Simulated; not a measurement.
**TiAl: stress in a strained cell**

TiAl is deformed so: equal xx and yy strain of +2 %. What stress and forces result, by LAPW, PAW and all-electron datasets made for the crystal?

Program: an electronic-structure code. Level of theory: DFT PBEsol, scalar-relativistic. These are calculated values, not measurements.

## Step 1: The structure to begin with

The structure is tetragonal, space group P4/mmm (No. 123). The conventional cell has a = 2.837 Å, b = 2.837 Å, c = 4.059 Å, α = 90.00°, β = 90.00°, γ = 90.00°. Around Ti (site symmetry 4/mmm) lie 4 Ti at 2.84 Å and 8 Al at 2.85 Å. Al (site symmetry 4/mmm) has 4 Al at 2.84 Å and 8 Ti at 2.85 Å as nearest neighbours.

Coordinates:

```cif
data_structure
_symmetry_space_group_name_H-M 'P4/mmm'
_symmetry_Int_Tables_number 123
_cell_length_a 2.8373
_cell_length_b 2.8373
_cell_length_c 4.0591
_cell_angle_alpha 90.000
_cell_angle_beta 90.000
_cell_angle_gamma 90.000
_cell_volume 32.68
loop_
_atom_site_label
_atom_site_type_symbol
_atom_site_symmetry_multiplicity
_atom_site_Wyckoff_symbol
_atom_site_fract_x
_atom_site_fract_y
_atom_site_fract_z
_atom_site_occupancy
Ti1 Ti 1 a 0.00000 0.00000 0.00000 1
Al1 Al 1 d 0.50000 0.50000 0.50000 1
```

The file gives the conventional cell by its symmetry; the runs use the cell typed in the input.

Atoms are numbered in the order of the input: Ti1, Al2.

## Step 2: After the deformation

Space group P4/mmm before, P4/mmm after.

## Step 3: LAPW, all electrons

input.yaml reads:

```yaml
crystal:
  lattice:
    - [2.894046, 0.0, 0.0]
    - [0.0, 2.894046, 0.0]
    - [0.0, 0.0, 4.0591]
  atoms:
    - { symbol: Ti, position: [0.0, 0.0, 0.0] }
    - { symbol: Al, position: [0.5, 0.5, 0.5] }
kpoints:
  mp_grid: { grid: [12, 12, 8] }
  band_path:
    path:
      - [0.0, 0.0, 0.0]
      - [0.0, 0.5, 0.0]
      - [0.5, 0.5, 0.0]
      - [0.0, 0.0, 0.0]
      - [0.0, 0.0, 0.5]
      - [0.0, 0.5, 0.5]
      - [0.5, 0.5, 0.5]
      - [0.0, 0.0, 0.5]
      - [0.0, 0.5, 0.0]
    npoints: 5
scf:
  occupations: { method: fermi_dirac, width: 0.05 }
hamiltonian:
  xc: pbesol
  pseudopotentials: { kind: all_electron, lapw: { basis_error: 0.001 } }
output:
  forces: true
  stress: true
  eigenvalues: true
```

Started as:

```
dft run input.yaml --threads 1 --pin off --max-ram 3072MiB --backend cpu --events-out ev --progress --plain --runs-dir out
```

The program printed (excerpt; [...] marks lines left out):

```text
LAPW: plane waves up to 7.610 Å⁻¹, error target 1.0e-3 eV per atom; small_component_spin mean_spin; Al in spheres of 1.435 Å, 11 of its electrons in bands, Dirac shells []; Ti in spheres of 1.447 Å, 12 of its electrons in bands, Dirac shells []
[...]
Pseudopotentials: kind: all_electron
Pseudopotential: Ti, LAPW, valence charge 12, Koelling and Harmon's equation, gaussian nucleus
Pseudopotential: Al, LAPW, valence charge 11, Koelling and Harmon's equation, gaussian nucleus
Functional definition: PBEsol
[...]
Crystal: 2 atoms, lattice volume = 33.997 Å³
Basis set: ecut = 220.66445619901143 eV, 253 PW (Γ), exchange–correlation at level 2
Bands: 16, of which v1, the nominal top of the filled ones, is band 12 counted from 1 (11 counted from 0)
Symmetry: 16 space group operations
Space group: P4/mmm (ITA 123), of the structure as read, at distance tolerance 3.2e-5 Å
k-points: 140 of 1152
[...]
SCF iter   1: F=—  HF=-29803.104747 eV  |F-HF|=—  |Δ(HF+E_count)|=         —  Δρ=1.91e-2  dr2=1.47e-1  ethr=6.38e-4  ⟨swp⟩=2.8  Hψ=16016  notcnv=0
[...]
the basis was enlarged: its passes take 253.3 KiB over the memory plan, 1 of 1 planned eigensolver slots
[...]
SCF iter   7: F=-29802.916492 eV  HF=-29802.916492 eV  |F-HF|=7.81e-9  |Δ(HF+E_count)|=   1.45e-7  Δρ=3.85e-6  dr2=8.78e-9  ethr=3.32e-9  ⟨swp⟩=2.6  Hψ=6541  notcnv=0
[...]
NSCF: frozen V_eff on 41 k-points
SCF converged after 7 iterations
Free energy (F): -29802.916492 eV
[...]
E sigma→0 (E₀):  -29802.909242 eV
Entropy (-TS):   -0.014499 eV (-7.249 meV/atom)
Fermi energy:    11.407913 eV
[...]
--- Forces (eV/Å), atoms counted from 1 ---
  atom   1  Ti     0.00000000     0.00000000     0.00000000
  atom   2  Al     0.00000000     0.00000000     0.00000000
[...]
--- Stress (GPa, compression-positive) ---
       -8.510144       0.000000       0.000000
        0.000000      -8.510144       0.000000
        0.000000       0.000000      -6.427899
  P = ⅓ Tr σ = -7.8161 GPa (-78.161 kbar)
--- Band table (eV; the first three rows and the last of 140) ---
  k-point 0: bands = ["-90.7621", "-52.4450", "-52.4450", "-52.4117", "-45.0752", "-21.5638", "-21.1851", "-21.1851", "2.6111", "9.6880", "10.6269", "11.2811", "13.3936", "13.3936", "14.4119", "17.5234"]
[...]
```

It took 29 s on 1 thread of Arm Neoverse N1, shared host; peak memory 0.42 GiB.

In short: pressure -7.82 GPa; no gap.

## Step 4: PAW on the default files

input.yaml reads:

```yaml
crystal:
  lattice:
    - [2.894046, 0.0, 0.0]
    - [0.0, 2.894046, 0.0]
    - [0.0, 0.0, 4.0591]
  atoms:
    - { symbol: Ti, position: [0.0, 0.0, 0.0] }
    - { symbol: Al, position: [0.5, 0.5, 0.5] }
kpoints:
  mp_grid: { grid: [12, 12, 8] }
scf:
  occupations: { method: fermi_dirac, width: 0.05 }
hamiltonian:
  xc: pbesol
  pseudopotentials: { kind: paw }
output:
  forces: true
  stress: true
  eigenvalues: true
  efg: { contact_densities: true }
```

Started as:

```
dft run input.yaml --threads 1 --pin off --max-ram 3072MiB --backend cpu --events-out ev --progress --plain --runs-dir out
```

The program printed (excerpt; [...] marks lines left out):

```text
[...]
Pseudopotentials: kind: paw
Pseudopotential: Ti, paw, valence charge 12, recommended cutoff 420 eV (normal)
Pseudopotential: Al, paw, valence charge 3, recommended cutoff 420 eV (normal)
Functional definition: PBEsol
[...]
Crystal: 2 atoms, lattice volume = 33.997 Å³
Basis set: ecut = 420 eV, 673 PW (Γ), exchange–correlation on 40×40×60 points (8 copies of the dense FFT grid, shifted against one another)
Bands: 12, of which v1, the nominal top of the filled ones, is band 8 counted from 1 (7 counted from 0)
Symmetry: 16 space group operations
Space group: P4/mmm (ITA 123), of the structure as read, at distance tolerance 3.2e-5 Å
k-points: 140 of 1152
[...]
SCF iter   1: F=—  HF=-2999.209632 eV  |F-HF|=—  |Δ(HF+E_count)|=         —  Δρ=3.99e-3  dr2=3.55e-3  ethr=1.77e-3  ⟨swp⟩=5.0  Hψ=8519  notcnv=0
[...]
Fermi energy:    10.288042 eV
[...]
--- Forces (eV/Å), atoms counted from 1 ---
  atom   1  Ti    -0.00000000     0.00000000     0.00000000
  atom   2  Al     0.00000000     0.00000000     0.00000000
[...]
--- Stress (GPa, compression-positive) ---
       -8.479457       0.000000       0.000000
        0.000000      -8.479457       0.000000
        0.000000       0.000000      -6.412373
  P = ⅓ Tr σ = -7.7904 GPa (-77.904 kbar)
--- PAW observables at the nuclei: V_zz in 10²¹ V/m², potentials from the cell's mean, atoms counted from 1 ---
  atom   1  Ti V_zz =    +2.661111   η = 0.0000   by run symmetry: allowed
            electrostatic potential = -2528.558772 V   contact ρ = 56638.884867 e/Å³
  atom   2  Al V_zz =    -2.211250   η = 0.0000   by run symmetry: allowed
            electrostatic potential = -1232.148298 V   contact ρ = 10043.292837 e/Å³
--- Band table (eV; the first three rows and the last of 140) ---
  k-point 0: bands = ["-46.1950", "-22.6839", "-22.3032", "-22.3032", "1.4945", "8.5672", "9.5077", "10.1635", "12.2731", "12.2731", "13.2931", "16.3990"]
[...]
```

Wall time 7.9 s (1 thread of Arm Neoverse N1, shared host); peak memory 0.37 GiB.

Result: pressure -7.79 GPa; no gap; Vzz Ti1 2.66 (η = 0.00), Al2 -2.21 (η = 0.00) (10²¹ V/m²).

## Step 5: All-electron PAW on datasets made for the crystal

Edit input.yaml of step 4 so:

```diff
@@ -14,3 +14,3 @@
   xc: pbesol
-  pseudopotentials: { kind: paw }
+  pseudopotentials: { kind: all_electron, datasets: crystal }
 output:
```

Started as:

```
dft run input.yaml --threads 1 --pin off --max-ram 3072MiB --backend cpu --events-out ev --progress --plain --runs-dir out
```

The program printed (excerpt; [...] marks lines left out):

```text
[...]
Pseudopotentials: kind: all_electron
Pseudopotential: Ti, paw, valence charge 12, recommended cutoff 220 eV (normal), Koelling and Harmon's equation, gaussian nucleus
Pseudopotential: Al, paw, valence charge 3, recommended cutoff 220 eV (normal), Koelling and Harmon's equation, gaussian nucleus
Functional definition: PBEsol
[...]
Crystal: 2 atoms, lattice volume = 33.997 Å³
Basis set: ecut = 220 eV, 253 PW (Γ), exchange–correlation on 30×30×40 points (8 copies of the dense FFT grid, shifted against one another)
Bands: 8, of which v1, the nominal top of the filled ones, is band 4 counted from 1 (3 counted from 0)
Symmetry: 16 space group operations
Space group: P4/mmm (ITA 123), of the structure as read, at distance tolerance 3.2e-5 Å
k-points: 140 of 1152
[...]
--- Forces (eV/Å), atoms counted from 1 ---
  atom   1  Ti     0.00000000     0.00000000     0.00000000
  atom   2  Al     0.00000000     0.00000000     0.00000000
[...]
--- Stress (GPa, compression-positive) ---
       -8.509524       0.000000       0.000000
        0.000000      -8.509524       0.000000
        0.000000       0.000000      -6.427460
  P = ⅓ Tr σ = -7.8155 GPa (-78.155 kbar)
  It holds what live shells' own plane waves past their cutoff add
--- PAW observables at the nuclei: V_zz in 10²¹ V/m², potentials from the cell's mean, atoms counted from 1 ---
  atom   1  Ti V_zz =    +2.761901   η = 0.0000   by run symmetry: allowed
            electrostatic potential = -2527.151342 V   contact ρ = 56685.787595 e/Å³
  atom   2  Al V_zz =    -2.233988   η = 0.0000   by run symmetry: allowed
            electrostatic potential = -1230.659793 V   contact ρ = 10049.369539 e/Å³
--- Band table (eV; the first three rows and the last of 140) ---
  k-point 0: bands = ["2.6111", "9.6880", "10.6268", "11.2811", "13.3936", "13.3936", "14.4117"]
[...]
```

It took 12 s on 1 thread of Arm Neoverse N1, shared host; peak memory 0.43 GiB.

Read from it: pressure -7.82 GPa; no gap; Vzz Ti1 2.76 (η = 0.00), Al2 -2.23 (η = 0.00) (10²¹ V/m²).

## Step 6: Side by side

Stress (GPa, compression positive):

```tsv
method	xx	yy	zz	yz	xz	xy
LAPW	-8.51	-8.51	-6.43	0.00	0.00	0.00
PAW	-8.48	-8.48	-6.41	0.00	0.00	0.00
crystal datasets	-8.51	-8.51	-6.43	0.00	0.00	0.00
```

```
          method  pressure (GPa)  Vzz Ti1 (10²¹ V/m²)  Vzz Al2 (10²¹ V/m²)  SCF cycles, all passes
            LAPW           -7.82                    –                    –                       7
             PAW           -7.79                 2.66                -2.21                       6
crystal datasets           -7.82                 2.76                -2.23                       9
```

## Step 7: What came out

| quantity | value |
| --- | --- |
| pressure | LAPW -7.82, PAW -7.79, crystal datasets -7.82 GPa |
| largest shear or deviatoric stress (LAPW) | 1.39 GPa |

What this shows: The largest part of the stress beyond the pressure is 1.39 GPa in size, in the zz component; the atoms are carried along and not relaxed. No run of the undeformed cell stands beside it, so the pressure holds what the given cell had before the change. PAW: stress within 0.03 GPa of LAPW. Crystal datasets: stress within 0.01 GPa of LAPW.
